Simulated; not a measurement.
# C₂H₈BNO₂: one molecule under many settings, part 2 of 2

Gaussian basis; the settings change from run to run. Earlier steps stand in the parts before.

## 8. SPW92/def2-mTZVPP

Set apart from the defaults: relativity set to scalar.

in.yaml

```yaml
crystal:
  periodic: [false, false, false]
  atoms:
    - {symbol: C, position_ang: [-0.803744, -0.989228, 0.842392]}
    - {symbol: N, position_ang: [0.094987, -0.156040, 0.094878]}
    - {symbol: C, position_ang: [1.467613, -0.593646, 0.159093]}
    - {symbol: B, position_ang: [-0.287070, 0.987248, -0.645677]}
    - {symbol: O, position_ang: [0.682895, 1.694085, -1.316270]}
    - {symbol: O, position_ang: [-1.579808, 1.457266, -0.749326]}
    - {symbol: H, position_ang: [-1.834920, -0.636060, 0.781050]}
    - {symbol: H, position_ang: [-0.792837, -2.023696, 0.473963]}
    - {symbol: H, position_ang: [-0.533783, -1.016823, 1.906450]}
    - {symbol: H, position_ang: [2.099088, 0.074100, -0.422702]}
    - {symbol: H, position_ang: [1.831209, -0.602945, 1.194886]}
    - {symbol: H, position_ang: [1.577176, -1.611180, -0.238243]}
    - {symbol: H, position_ang: [0.299972, 2.442400, -1.777832]}
    - {symbol: H, position_ang: [-2.233579, 0.945419, -0.273960]}
basis:
  gaussian: {orbitals: def2-mTZVPP}
hamiltonian: {xc: {name: SPW92}, pseudopotentials: {relativity: scalar}}
output: {forces: true}
```

Launch:

```console
> dft run in.yaml --threads 4 --pin off --events-out ev --progress --plain --max-ram 11315MiB
```

The program printed:

```text
Functional definition: SPW92
  name "SPW92"
  cite "Dirac, Proc. Camb. Phil. Soc. 26, 376 (1930) doi:10.1017/S0305004100016108"
  cite "Slater, Phys. Rev. 81, 385 (1951) doi:10.1103/PhysRev.81.385"
  cite "Perdew & Wang, Phys. Rev. B 45, 13244 (1992) doi:10.1103/PhysRevB.45.13244"
  exchange = slater_x
  correlation = pw_c
1462 factors; their error is unknown
mean field evaluation 1: about -8386.3942 eV, gradient 1.0e2 eV
mean field evaluation 2: about -8338.3412 eV, gradient 1.8e2 eV
mean field evaluation 4: about -8406.1166 eV, gradient 1.5e1 eV
mean field evaluation 8: about -8406.4900 eV, gradient 2.5e-1 eV
mean field evaluation 16: about -8406.4623 eV, gradient 2.3e-3 eV
mean field -8406.46225319 eV, -308.9317896999 hartree, gradient 9.5e-6 eV, S^2 0.000000; 0 other end points of the search recorded, 0 dependent functions left out
the calculation of the forces begins
reference -8406.46229038 eV, -308.9317910667 hartree; 24, 24 occupied and 145, 145 virtual orbitals, 1462 factors
Total energy: -8406.46229038 eV, -308.9317910667 hartree
Relativity: scalar
Atom 0 at    -0.803744    -0.989228     0.842392 Å, force     0.376206     0.318703    -0.293185 eV/Å
Atom 1 at     0.094987    -0.156040     0.094878 Å, force     0.023069    -0.009424     0.001425 eV/Å
Atom 2 at     1.467613    -0.593646     0.159093 Å, force    -0.548426     0.107119     0.021254 eV/Å
Atom 3 at    -0.287070     0.987248    -0.645677 Å, force     0.011022    -0.035909     0.025125 eV/Å
Atom 4 at     0.682895     1.694085    -1.316270 Å, force     0.235741    -0.656888     0.422241 eV/Å
Atom 5 at    -1.579808     1.457266    -0.749326 Å, force     0.641967     0.325827    -0.342672 eV/Å
Atom 6 at    -1.834920    -0.636060     0.781050 Å, force    -0.357158     0.163288    -0.050403 eV/Å
Atom 7 at    -0.792837    -2.023696     0.473963 Å, force     0.017588    -0.321803    -0.131331 eV/Å
Atom 8 at    -0.533783    -1.016823     1.906450 Å, force     0.101694     0.004554     0.333661 eV/Å
Atom 9 at     2.099088     0.074100    -0.422702 Å, force     0.193117     0.292771    -0.240329 eV/Å
Atom 10 at     1.831209    -0.602945     1.194886 Å, force     0.095996     0.004361     0.328444 eV/Å
Atom 11 at     1.577176    -1.611180    -0.238243 Å, force     0.014555    -0.316397    -0.127569 eV/Å
Atom 12 at     0.299972     2.442400    -1.777832 Å, force    -0.279904     0.548274    -0.338175 eV/Å
Atom 13 at    -2.233579     0.945419    -0.273960 Å, force    -0.525468    -0.424475     0.391513 eV/Å
Dipole moment:    -0.190175    -0.251939     0.210618 e Å
```

Wall time 1.1 s (4 threads of Arm Neoverse V2, shared host).

Largest force 0.816 eV/Å, dipole 1.82 D.

## 9. r2SCAN0/cc-pVTZ-DK

Set apart from the defaults: D4 dispersion.

Changes to in.yaml since step 8:

```diff
@@ -18,4 +18,3 @@
 basis:
-  gaussian: {orbitals: def2-mTZVPP}
-hamiltonian: {xc: {name: SPW92}, pseudopotentials: {relativity: scalar}}
-output: {forces: true}
+  gaussian: {orbitals: cc-pVTZ-DK}
+hamiltonian: {xc: {name: r2SCAN0}, dispersion: d4}
```

Same command.

The program printed:

```text
Functional definition: r2SCAN0
  name "r2SCAN0"
  cite "Bursch, Neugebauer, Ehlert & Grimme, J. Chem. Phys. 156, 134105 (2022) doi:10.1063/5.0086040"
  cite "Furness, Kaplan, Ning, Perdew & Sun, J. Phys. Chem. Lett. 11, 8208 (2020) doi:10.1021/acs.jpclett.0c02405"
  cite "Furness, Kaplan, Ning, Perdew & Sun, J. Phys. Chem. Lett. 11, 9248 (2020) doi:10.1021/acs.jpclett.0c03077"
  parent r2scan
  parameter a = 0.25
  parameter k0 = 0.174
  parameter k1 = 0.065
  parameter a1 = 4.9479
  exchange = (1 - a)*r2scan_x(k0 = k0, k1 = k1, a1 = a1) + a*exact_x
  correlation = r2scan_c
1553 factors; their error is unknown
mean field evaluation 1: about -8460.3313 eV, gradient 7.7e1 eV
mean field evaluation 2: about -8456.5769 eV, gradient 8.9e1 eV
mean field evaluation 4: about -8470.9275 eV, gradient 2.6e0 eV
mean field evaluation 8: about -8470.9380 eV, gradient 5.0e-2 eV
mean field evaluation 16: about -8470.9247 eV, gradient 4.3e-5 eV
mean field -8470.92467447 eV, -311.3007399878 hartree, gradient 4.3e-5 eV, S^2 0.000000; 0 other end points of the search recorded, 0 dependent functions left out
reference -8470.92468448 eV, -311.3007403556 hartree; 24, 24 occupied and 268, 268 virtual orbitals, 1553 factors
Total energy: -8471.00341170 eV, -311.3036335276 hartree
Relativity: scalar
```

Wall time 4.4 s (4 threads of Arm Neoverse V2, shared host).

## 10. r2SCANh/pcseg-2

Set apart from the defaults: multiplicity 3, coordinates scaled by 1.25.

in.yaml

```yaml
crystal:
  periodic: [false, false, false]
  atoms:
    - {symbol: C, position_ang: [-1.004680, -1.236535, 1.052990]}
    - {symbol: N, position_ang: [0.118734, -0.195050, 0.118598]}
    - {symbol: C, position_ang: [1.834516, -0.742057, 0.198867]}
    - {symbol: B, position_ang: [-0.358837, 1.234060, -0.807097]}
    - {symbol: O, position_ang: [0.853619, 2.117606, -1.645338]}
    - {symbol: O, position_ang: [-1.974760, 1.821582, -0.936657]}
    - {symbol: H, position_ang: [-2.293650, -0.795075, 0.976313]}
    - {symbol: H, position_ang: [-0.991046, -2.529620, 0.592454]}
    - {symbol: H, position_ang: [-0.667229, -1.271028, 2.383063]}
    - {symbol: H, position_ang: [2.623860, 0.092625, -0.528378]}
    - {symbol: H, position_ang: [2.289011, -0.753681, 1.493607]}
    - {symbol: H, position_ang: [1.971470, -2.013975, -0.297804]}
    - {symbol: H, position_ang: [0.374965, 3.053000, -2.222290]}
    - {symbol: H, position_ang: [-2.791973, 1.181774, -0.342450]}
basis:
  gaussian: {orbitals: pcseg-2}
magnetization: {spin_polarized: true, initial_magnetization: 2}
hamiltonian: {xc: {name: r2SCANh}}
output: {forces: true}
```

Same command.

The program printed:

```text
Functional definition: r2SCANh
  name "r2SCANh"
  cite "Bursch, Neugebauer, Ehlert & Grimme, J. Chem. Phys. 156, 134105 (2022) doi:10.1063/5.0086040"
  cite "Furness, Kaplan, Ning, Perdew & Sun, J. Phys. Chem. Lett. 11, 8208 (2020) doi:10.1021/acs.jpclett.0c02405"
  cite "Furness, Kaplan, Ning, Perdew & Sun, J. Phys. Chem. Lett. 11, 9248 (2020) doi:10.1021/acs.jpclett.0c03077"
  parent r2scan
  parameter a = 0.1
  parameter k0 = 0.174
  parameter k1 = 0.065
  parameter a1 = 4.9479
  exchange = (1 - a)*r2scan_x(k0 = k0, k1 = k1, a1 = a1) + a*exact_x
  correlation = r2scan_c
1374 factors; their error is unknown
mean field evaluation 1: about -8437.4517 eV, gradient 5.6e1 eV
mean field evaluation 2: about -8370.7966 eV, gradient 1.3e2 eV
mean field evaluation 4: about -8449.8128 eV, gradient 9.4e0 eV
mean field evaluation 8: about -8450.3082 eV, gradient 4.0e-1 eV
mean field evaluation 16: about -8450.2461 eV, gradient 1.3e-2 eV
mean field evaluation 32: about -8450.0601 eV, gradient 1.6e0 eV
mean field -8450.24611752 eV, -310.5408170363 hartree, gradient 2.6e-5 eV, S^2 2.008493; 3 other end points of the search recorded, 0 dependent functions left out
the calculation of the forces begins
reference -8450.24614133 eV, -310.5408179113 hartree; 25, 23 occupied and 267, 269 virtual orbitals, 1374 factors
Total energy: -8450.24614133 eV, -310.5408179113 hartree
Atom 0 at    -1.004680    -1.236535     1.052990 Å, force    -2.534104    -2.018479     1.882624 eV/Å
Atom 1 at     0.118734    -0.195050     0.118598 Å, force     0.618540    -0.272366     0.071021 eV/Å
Atom 2 at     1.834516    -0.742057     0.198867 Å, force     3.135307    -0.604224    -0.128792 eV/Å
Atom 3 at    -0.358837     1.234060    -0.807097 Å, force    -0.888983     3.092318    -2.020189 eV/Å
Atom 4 at     0.853619     2.117606    -1.645338 Å, force    -5.840632     1.252329     0.142293 eV/Å
Atom 5 at    -1.974760     1.821582    -0.936657 Å, force     1.138485    -4.282108     2.812200 eV/Å
Atom 6 at    -2.293650    -0.795075     0.976313 Å, force     4.212708    -1.440631     0.248474 eV/Å
Atom 7 at    -0.991046    -2.529620     0.592454 Å, force     0.047239     4.253837     1.415986 eV/Å
Atom 8 at    -0.667229    -1.271028     2.383063 Å, force    -0.998421     0.188484    -4.367543 eV/Å
Atom 9 at     2.623860     0.092625    -0.528378 Å, force    -2.733234    -2.782353     2.442262 eV/Å
Atom 10 at     2.289011    -0.753681     1.493607 Å, force    -1.690120     0.092753    -4.226162 eV/Å
Atom 11 at     1.971470    -2.013975    -0.297804 Å, force    -0.654794     4.204265     1.618404 eV/Å
Atom 12 at     0.374965     3.053000    -2.222290 Å, force     1.818219    -4.426193     2.808585 eV/Å
Atom 13 at    -2.791973     1.181774    -0.342450 Å, force     4.369790     2.742368    -2.699163 eV/Å
Dipole moment:    -0.108045    -0.342080     0.259307 e Å
```

Run time: 15 s. Hardware: 4 threads of Arm Neoverse V2, shared host; peak memory 0.99 GiB.

Largest force 5.975 eV/Å, dipole 2.13 D, ⟨S²⟩ 2.008.

## 11. The runs in one table

```
             level  charge  multiplicity  geometry  functions  energy (eV)   time
     BLYP/def2-SVP      -1             2   relaxed        124    -8460.710  3.7 s
   wB97X-V/cc-pVTZ       0             1    scaled        292    -8455.209    9 s
      BHLYP/6-31G*       0             1   relaxed        106    -8463.677  0.6 s
  B97M-V/def2-TZVP       0             1    scaled        234    -8456.818  7.5 s
 rPW86-PBE/pcseg-2       1             2   relaxed        292    -8480.981    6 s
PBE0-DH/cc-pVTZ-DK       0             1   relaxed        292    -8467.018   16 s
 SPW92/def2-mTZVPP       0             1   relaxed        169    -8406.462  1.1 s
r2SCAN0/cc-pVTZ-DK       0             1   relaxed        292    -8471.003  4.4 s
   r2SCANh/pcseg-2       0             3    scaled        292    -8450.246   15 s
```

## 12. Outcome

The summary covers parts 1 to 2.

```
                                         quantity                     value
                                             runs                         9
                                         quickest       BHLYP/6-31G*, 0.6 s
                                          slowest  PBE0-DH/cc-pVTZ-DK, 16 s
spread of total energies, same state and geometry                   64.5 eV
                  dipole, same state and geometry            1.72 to 1.82 D
```

In words: Run time spans a factor of 26, from BHLYP/6-31G* to PBE0-DH/cc-pVTZ-DK. The jobs differ in tasks and options as well as level. Total energies at one charge and spin differ by 65 eV between levels, so only differences within one level mean anything. At the PBE0-D4/def2-TZVP geometry and in the same state, the sound runs without point charges leave forces up to 0.82 eV/Å (SPW92/def2-mTZVPP), against 6.1 eV/Å where the atoms were moved.
